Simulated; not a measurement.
# LiCNO: a line through a two-coordinate scan

One line of a two-coordinate grid on LiCNO (R3m, No. 160; 4 atoms in the cell): lattice constant c is varied, at lattice constant a (and b) = 3.314 Å.

Program: an electronic-structure code. Level of theory: DFT PBE, scalar-relativistic, plane waves, PAW. These are calculated values, not measurements.

## 1. Starting point

Symmetry: R3m, No. 160, trigonal system. The conventional cell has a = 3.314 Å, b = 3.314 Å, c = 14.377 Å, α = 90.00°, β = 90.00°, γ = 120.00°. Around Li (site symmetry 3m) lie 3 N at 2.17 Å and 3 O at 2.34 Å. Around C (site symmetry 3m) lie 1 N at 1.19 Å and 1 O at 1.22 Å. N (site symmetry 3m) has 1 C at 1.19 Å as nearest neighbours. O (site symmetry 3m) is surrounded by 1 C at 1.22 Å.

Coordinates:

```
CELL_PARAMETERS angstrom
1.65696 0.95665 4.79222
-1.65696 0.95665 4.79222
0.00000 -1.91329 4.79222
ATOMIC_POSITIONS crystal
Li 0.00885 0.00885 0.00885
C 0.49647 0.49647 0.49647
N 0.41341 0.41341 0.41341
O 0.58126 0.58126 0.58126
```

It goes back to a database entry, which need not be the stable form.

It is the result of an earlier relaxation at this level (volume 11.39 Å³/atom; gap on the mesh: 4.82 eV).

## 2. The scan

The energy is mapped over the lattice constants a and c of the conventional cell.

The axes are (1) lattice constant a (and b): 7 values from 3.215 to 3.413 Å; (2) lattice constant c: 7 values from 13.23 to 15.53 Å.

Nothing else is relaxed (fractional coordinates fixed). Energies count from the relaxed crystal. Points are written as (first, second).

## 3. Point (3.314 Å, 13.23 Å)

Input file input.yaml:

```yaml
crystal:
  lattice:
    - [1.6569591375, 0.9566458041, 4.4088333333]
    - [-1.6569591375, 0.9566458041, 4.4088333333]
    - [0.0, -1.9132916081, 4.4088333333]
  atoms:
    - { symbol: Li, position: [0.008853923, 0.008853923, 0.008853923] }
    - { symbol: C, position: [0.4964743187, 0.4964743187, 0.4964743187] }
    - { symbol: "N", position: [0.4134077507, 0.4134077507, 0.4134077507] }
    - { symbol: O, position: [0.5812640075, 0.5812640075, 0.5812640075] }
basis:
  ecutwfc: 520.0
kpoints:
  mp_grid: { grid: [9, 9, 9] }
hamiltonian:
  xc: pbe
scf:
  occupations: { method: gaussian, width: 0.05 }
output:
  forces: true
  stress: true
  eigenvalues: true
```

The run is started by

```
$ dft run input.yaml --threads 1 --pin off --max-ram 2048MiB --backend cpu --events-out ev --progress --plain --runs-dir out
```

Output, shortened:

```text
Warning: RAYON_NUM_THREADS=1 ignored (pool sized by the plan → 1); use --threads N
[...]
Pseudopotentials: kind: paw
Pseudopotential: Li, paw, valence charge 3, recommended cutoff 420 eV (normal), Li.paw
Pseudopotential: C, paw, valence charge 4, recommended cutoff 420 eV (normal), C.paw
Pseudopotential: N, paw, valence charge 5, recommended cutoff 420 eV (normal), N.paw
Pseudopotential: O, paw, valence charge 6, recommended cutoff 420 eV (normal), O.paw
Functional definition: PBE
[...]
Crystal: 4 atoms, lattice volume = 41.931 Å³
Basis set: ecut = 520 eV, 1133 PW (Γ), FFT grids on a1−a3, a2−a3, a3, exchange–correlation on 50×50×72 points (8 copies of the dense FFT grid, shifted against one another)
Bands: 13, of which v1, the nominal top of the filled ones, is band 9 counted from 1 (8 counted from 0)
Symmetry: 6 space group operations
Space group: R3m (ITA 160), of the structure as read, at distance tolerance 3.5e-5 Å
k-points: 85 of 729 (time reversal used)
[...]
SCF iter   1: F=—  HF=-1407.445360 eV  |F-HF|=—  |Δ(HF+E_count)|=         —  Δρ=4.39e-3  dr2=6.71e-3  ethr=1.77e-3  ⟨swp⟩=5.5  Hψ=6296  notcnv=0
[...]
SCF iter   7: F=-1407.449250 eV  HF=-1407.449250 eV  |F-HF|=1.66e-9  |Δ(HF+E_count)|=   9.20e-8  Δρ=6.14e-6  dr2=8.93e-9  ethr=5.56e-10  ⟨swp⟩=5.9  Hψ=5127  notcnv=0
[...]
SCF converged after 7 iterations
Free energy (F): -1407.449250 eV
[...]
E sigma→0 (E₀):  -1407.449250 eV
Fermi energy:    4.645630 eV
[...]
--- Forces (eV/Å), atoms counted from 1 ---
  atom   1  Li     0.00000000    -0.00000000    -0.03522908
  atom   2  C      0.00000000     0.00000000     2.31221101
  atom   3  N      0.00000000    -0.00000000   -12.70765701
  atom   4  O     -0.00000000     0.00000000    10.43050626
[...]
--- Stress (GPa, compression-positive) ---
        0.121614       0.000000       0.000000
        0.000000       0.121614       0.000000
        0.000000       0.000000     106.865406
  P = ⅓ Tr σ = 35.7029 GPa (357.029 kbar)
--- Band table (eV; the first three rows and the last of 85) ---
  k-point 0: bands = ["-40.9937", "-20.1443", "-14.9101", "-5.0370", "-2.7966", "-2.7966", "-0.8455", "1.7998", "1.7998", "7.3122", "11.5497", "11.5497", "11.7579"]
[...]
```

Wall time 6.9 s (1 thread of Arm Neoverse V1, shared host); peak memory 0.36 GiB.

Energy on the map's scale: 275 meV/atom.

## 4. The run at (3.314 Å, 13.61 Å)

input.yaml, as its differences from that of step 3:

```diff
@@ -2,5 +2,5 @@
   lattice:
-    - [1.6569591375, 0.9566458041, 4.4088333333]
-    - [-1.6569591375, 0.9566458041, 4.4088333333]
-    - [0.0, -1.9132916081, 4.4088333333]
+    - [1.6569591375, 0.9566458041, 4.5366333333]
+    - [-1.6569591375, 0.9566458041, 4.5366333333]
+    - [0.0, -1.9132916081, 4.5366333333]
   atoms:
```

The run is started by

```
$ dft run input.yaml --threads 1 --pin off --max-ram 2048MiB --backend cpu --events-out ev --progress --plain --runs-dir out
```

Output, shortened:

```text
Warning: RAYON_NUM_THREADS=1 ignored (pool sized by the plan → 1); use --threads N
[...]
[... 6 set-up lines as earlier in the session ...]
[...]
Crystal: 4 atoms, lattice volume = 43.147 Å³
Basis set: ecut = 520 eV, 1139 PW (Γ), FFT grids on a1−a3, a2−a3, a3, exchange–correlation on 50×50×80 points (8 copies of the dense FFT grid, shifted against one another)
Bands: 13, of which v1, the nominal top of the filled ones, is band 9 counted from 1 (8 counted from 0)
[... 1 set-up line as earlier in the session ...]
[...]
SCF iter   7: F=-1408.093137 eV  HF=-1408.093137 eV  |F-HF|=1.94e-8  |Δ(HF+E_count)|=   4.63e-7  Δρ=7.34e-6  dr2=6.93e-9  ethr=5.56e-10  ⟨swp⟩=6.0  Hψ=5078  notcnv=0
[...]
SCF converged after 7 iterations
Free energy (F): -1408.093137 eV
[...]
E sigma→0 (E₀):  -1408.093137 eV
Fermi energy:    4.409287 eV
[...]
--- Forces (eV/Å), atoms counted from 1 ---
  atom   1  Li    -0.00000000    -0.00000000    -0.02426815
  atom   2  C      0.00000000     0.00000000     1.43853362
  atom   3  N      0.00000000    -0.00000000    -7.61983352
  atom   4  O     -0.00000000     0.00000000     6.20551854
[...]
--- Stress (GPa, compression-positive) ---
       -0.009701       0.000000      -0.000000
        0.000000      -0.009701       0.000000
       -0.000000       0.000000      64.225209
  P = ⅓ Tr σ = 21.4019 GPa (214.019 kbar)
--- Band table (eV; the first three rows and the last of 85) ---
  k-point 0: bands = ["-41.2630", "-19.9205", "-14.8497", "-5.2714", "-2.6439", "-2.6439", "-1.1990", "1.6467", "1.6467", "6.9887", "10.7936", "10.7936", "11.4374"]
[...]
```

Run time: 7.3 s. Hardware: 1 thread of Arm Neoverse V1, shared host; peak memory 0.36 GiB.

That is 114 meV/atom from the zero.

## 5. Point (3.314 Å, 13.99 Å)

input.yaml, as its differences from that of step 4:

```diff
@@ -2,5 +2,5 @@
   lattice:
-    - [1.6569591375, 0.9566458041, 4.5366333333]
-    - [-1.6569591375, 0.9566458041, 4.5366333333]
-    - [0.0, -1.9132916081, 4.5366333333]
+    - [1.6569591375, 0.9566458041, 4.6644333333]
+    - [-1.6569591375, 0.9566458041, 4.6644333333]
+    - [0.0, -1.9132916081, 4.6644333333]
   atoms:
```

The run is started by

```
$ dft run input.yaml --threads 1 --pin off --max-ram 2048MiB --backend cpu --events-out ev --progress --plain --runs-dir out
```

Output, shortened:

```text
Warning: RAYON_NUM_THREADS=1 ignored (pool sized by the plan → 1); use --threads N
[...]
[... 6 set-up lines as earlier in the session ...]
[...]
Crystal: 4 atoms, lattice volume = 44.362 Å³
Basis set: ecut = 520 eV, 1199 PW (Γ), FFT grids on a1−a3, a2−a3, a3, exchange–correlation on 50×50×80 points (8 copies of the dense FFT grid, shifted against one another)
Bands: 13, of which v1, the nominal top of the filled ones, is band 9 counted from 1 (8 counted from 0)
[... 1 set-up line as earlier in the session ...]
[...]
SCF iter   7: F=-1408.442408 eV  HF=-1408.442408 eV  |F-HF|=1.85e-8  |Δ(HF+E_count)|=   1.22e-6  Δρ=5.94e-6  dr2=6.44e-9  ethr=5.56e-10  ⟨swp⟩=6.0  Hψ=5150  notcnv=0
[...]
SCF converged after 7 iterations
Free energy (F): -1408.442408 eV
[...]
E sigma→0 (E₀):  -1408.442408 eV
Fermi energy:    4.165702 eV
[...]
--- Forces (eV/Å), atoms counted from 1 ---
  atom   1  Li    -0.00000000    -0.00000000    -0.01261488
  atom   2  C      0.00000000     0.00000000     0.66932097
  atom   3  N     -0.00000000    -0.00000000    -3.42910634
  atom   4  O      0.00000000     0.00000000     2.77233643
[...]
--- Stress (GPa, compression-positive) ---
       -0.043264       0.000000       0.000000
        0.000000      -0.043264       0.000000
        0.000000       0.000000      28.983831
  P = ⅓ Tr σ = 9.6324 GPa (96.324 kbar)
--- Band table (eV; the first three rows and the last of 85) ---
  k-point 0: bands = ["-41.5327", "-19.6923", "-14.7756", "-5.4922", "-2.4997", "-2.4997", "-1.5296", "1.5059", "1.5059", "6.6655", "10.0761", "10.0761", "11.1370"]
[...]
```

It took 7.2 s on 1 thread of Arm Neoverse V1, shared host; peak memory 0.37 GiB.

Energy on the map's scale: 27 meV/atom.

## 6. The run at (3.314 Å, 14.76 Å)

input.yaml, as its differences from that of step 5:

```diff
@@ -2,5 +2,5 @@
   lattice:
-    - [1.6569591375, 0.9566458041, 4.6644333333]
-    - [-1.6569591375, 0.9566458041, 4.6644333333]
-    - [0.0, -1.9132916081, 4.6644333333]
+    - [1.6569591375, 0.9566458041, 4.92]
+    - [-1.6569591375, 0.9566458041, 4.92]
+    - [0.0, -1.9132916081, 4.92]
   atoms:
```

The run is started by

```
$ dft run input.yaml --threads 1 --pin off --max-ram 2048MiB --backend cpu --events-out ev --progress --plain --runs-dir out
```

Output, shortened:

```text
Warning: RAYON_NUM_THREADS=1 ignored (pool sized by the plan → 1); use --threads N
[...]
[... 6 set-up lines as earlier in the session ...]
[...]
Crystal: 4 atoms, lattice volume = 46.793 Å³
Basis set: ecut = 520 eV, 1249 PW (Γ), FFT grids on a1−a3, a2−a3, a3, exchange–correlation on 50×50×80 points (8 copies of the dense FFT grid, shifted against one another)
Bands: 13, of which v1, the nominal top of the filled ones, is band 9 counted from 1 (8 counted from 0)
[... 1 set-up line as earlier in the session ...]
[...]
SCF iter   7: F=-1408.455715 eV  HF=-1408.455714 eV  |F-HF|=4.18e-8  |Δ(HF+E_count)|=   2.73e-6  Δρ=7.20e-6  dr2=6.94e-9  ethr=5.56e-10  ⟨swp⟩=6.0  Hψ=5193  notcnv=0
[...]
SCF converged after 7 iterations
Free energy (F): -1408.455715 eV
[...]
E sigma→0 (E₀):  -1408.455715 eV
Fermi energy:    3.687753 eV
[...]
--- Forces (eV/Å), atoms counted from 1 ---
  atom   1  Li     0.00000000     0.00000000     0.01432659
  atom   2  C     -0.00000000    -0.00000000    -0.57431800
  atom   3  N     -0.00000000     0.00000000     2.78084366
  atom   4  O      0.00000000    -0.00000000    -2.22088680
[...]
--- Stress (GPa, compression-positive) ---
        0.111398       0.000000       0.000000
        0.000000       0.111398      -0.000000
        0.000000      -0.000000     -23.697327
  P = ⅓ Tr σ = -7.8248 GPa (-78.248 kbar)
--- Band table (eV; the first three rows and the last of 85) ---
  k-point 0: bands = ["-42.0727", "-19.2361", "-14.5996", "-5.8987", "-2.2345", "-2.2345", "-2.1244", "1.2574", "1.2574", "5.9957", "8.7660", "8.7660", "10.5856"]
[...]
```

It took 7.2 s on 1 thread of Arm Neoverse V1, shared host; peak memory 0.37 GiB.

On the map this point reads 23 meV/atom.

## 7. Grid point (3.314 Å, 15.53 Å)

input.yaml, as its differences from that of step 6:

```diff
@@ -2,5 +2,5 @@
   lattice:
-    - [1.6569591375, 0.9566458041, 4.92]
-    - [-1.6569591375, 0.9566458041, 4.92]
-    - [0.0, -1.9132916081, 4.92]
+    - [1.6569591375, 0.9566458041, 5.1756]
+    - [-1.6569591375, 0.9566458041, 5.1756]
+    - [0.0, -1.9132916081, 5.1756]
   atoms:
```

The run is started by

```
$ dft run input.yaml --threads 1 --pin off --max-ram 2048MiB --backend cpu --events-out ev --progress --plain --runs-dir out
```

Output, shortened:

```text
Warning: RAYON_NUM_THREADS=1 ignored (pool sized by the plan → 1); use --threads N
[...]
[... 6 set-up lines as earlier in the session ...]
[...]
Crystal: 4 atoms, lattice volume = 49.224 Å³
Basis set: ecut = 520 eV, 1321 PW (Γ), FFT grids on a1−a3, a2−a3, a3, exchange–correlation on 50×50×90 points (8 copies of the dense FFT grid, shifted against one another)
Bands: 13, of which v1, the nominal top of the filled ones, is band 9 counted from 1 (8 counted from 0)
[... 1 set-up line as earlier in the session ...]
[...]
SCF iter   7: F=-1407.814491 eV  HF=-1407.814491 eV  |F-HF|=6.45e-8  |Δ(HF+E_count)|=   2.31e-6  Δρ=1.09e-5  dr2=1.76e-8  ethr=5.56e-10  ⟨swp⟩=6.0  Hψ=5286  notcnv=0
[...]
SCF converged after 7 iterations
Free energy (F): -1407.814491 eV
[...]
E sigma→0 (E₀):  -1407.814491 eV
Fermi energy:    3.201504 eV
[...]
--- Forces (eV/Å), atoms counted from 1 ---
  atom   1  Li    -0.00000000     0.00000000     0.04763107
  atom   2  C     -0.00000000    -0.00000000    -1.47339100
  atom   3  N      0.00000000     0.00000000     6.77127042
  atom   4  O     -0.00000000    -0.00000000    -5.34553002
[...]
--- Stress (GPa, compression-positive) ---
        0.470104       0.000000      -0.000000
        0.000000       0.470104      -0.000000
       -0.000000      -0.000000     -58.281142
  P = ⅓ Tr σ = -19.1136 GPa (-191.136 kbar)
--- Band table (eV; the first three rows and the last of 85) ---
  k-point 0: bands = ["-42.6120", "-18.7976", "-14.4040", "-6.2670", "-2.6320", "-1.9973", "-1.9973", "1.0473", "1.0473", "5.2619", "7.6197", "7.6197", "10.0827"]
[...]
```

Wall time 7.4 s (1 thread of Arm Neoverse V1, shared host); peak memory 0.38 GiB.

On the map this point reads 184 meV/atom.

## 8. The line in numbers

| lattice constant c (Å) | step | energy (meV/atom) | slope (meV/atom per Å) | pressure (GPa) | band gap on the k-mesh (eV) | largest force on an atom (eV/Å) |
| --- | --- | --- | --- | --- | --- | --- |
| 13.23 | 3 | 275 | −529 | 35.7 | 5.26 | 12.7 |
| 13.61 | 4 | 114 | −318 | 21.4 | 5.16 | 7.6 |
| 13.99 | 5 | 27 | −143 | 9.6 | 5.00 | 3.4 |
| 14.38 | – | 0 | 0 | 0.0 | 4.82 | 0.0 |
| 14.76 | 6 | 23 | 117 | −7.8 | 4.62 | 2.8 |
| 15.14 | – | 87 | 212 | −14.1 | 4.38 | 5.0 |
| 15.53 | 7 | 184 | 288 | −19.1 | 4.12 | 6.8 |

Energies count from the relaxed crystal. Rows without a step come from runs not printed here or follow by symmetry. Slopes come from the forces and the stress, not from differences of energies.

What this shows: Along the line the energy is lowest at 14.38 Å, 0 meV/atom from the zero. Energies and slopes round the minimum, fitted together, put the minimum at 14.377 Å, with a curvature of about 340 meV/atom per Å². The well is lopsided: two grid steps out, the energy rises by 114 meV/atom towards smaller values and 87 meV/atom towards larger ones. The highest point, at 13.23 Å, lies 275 meV/atom above the lowest. This is one cut through a surface in two coordinates; it holds the map's lowest point. A rigid map gives upper bounds: relaxing the other coordinates can only lower a point.
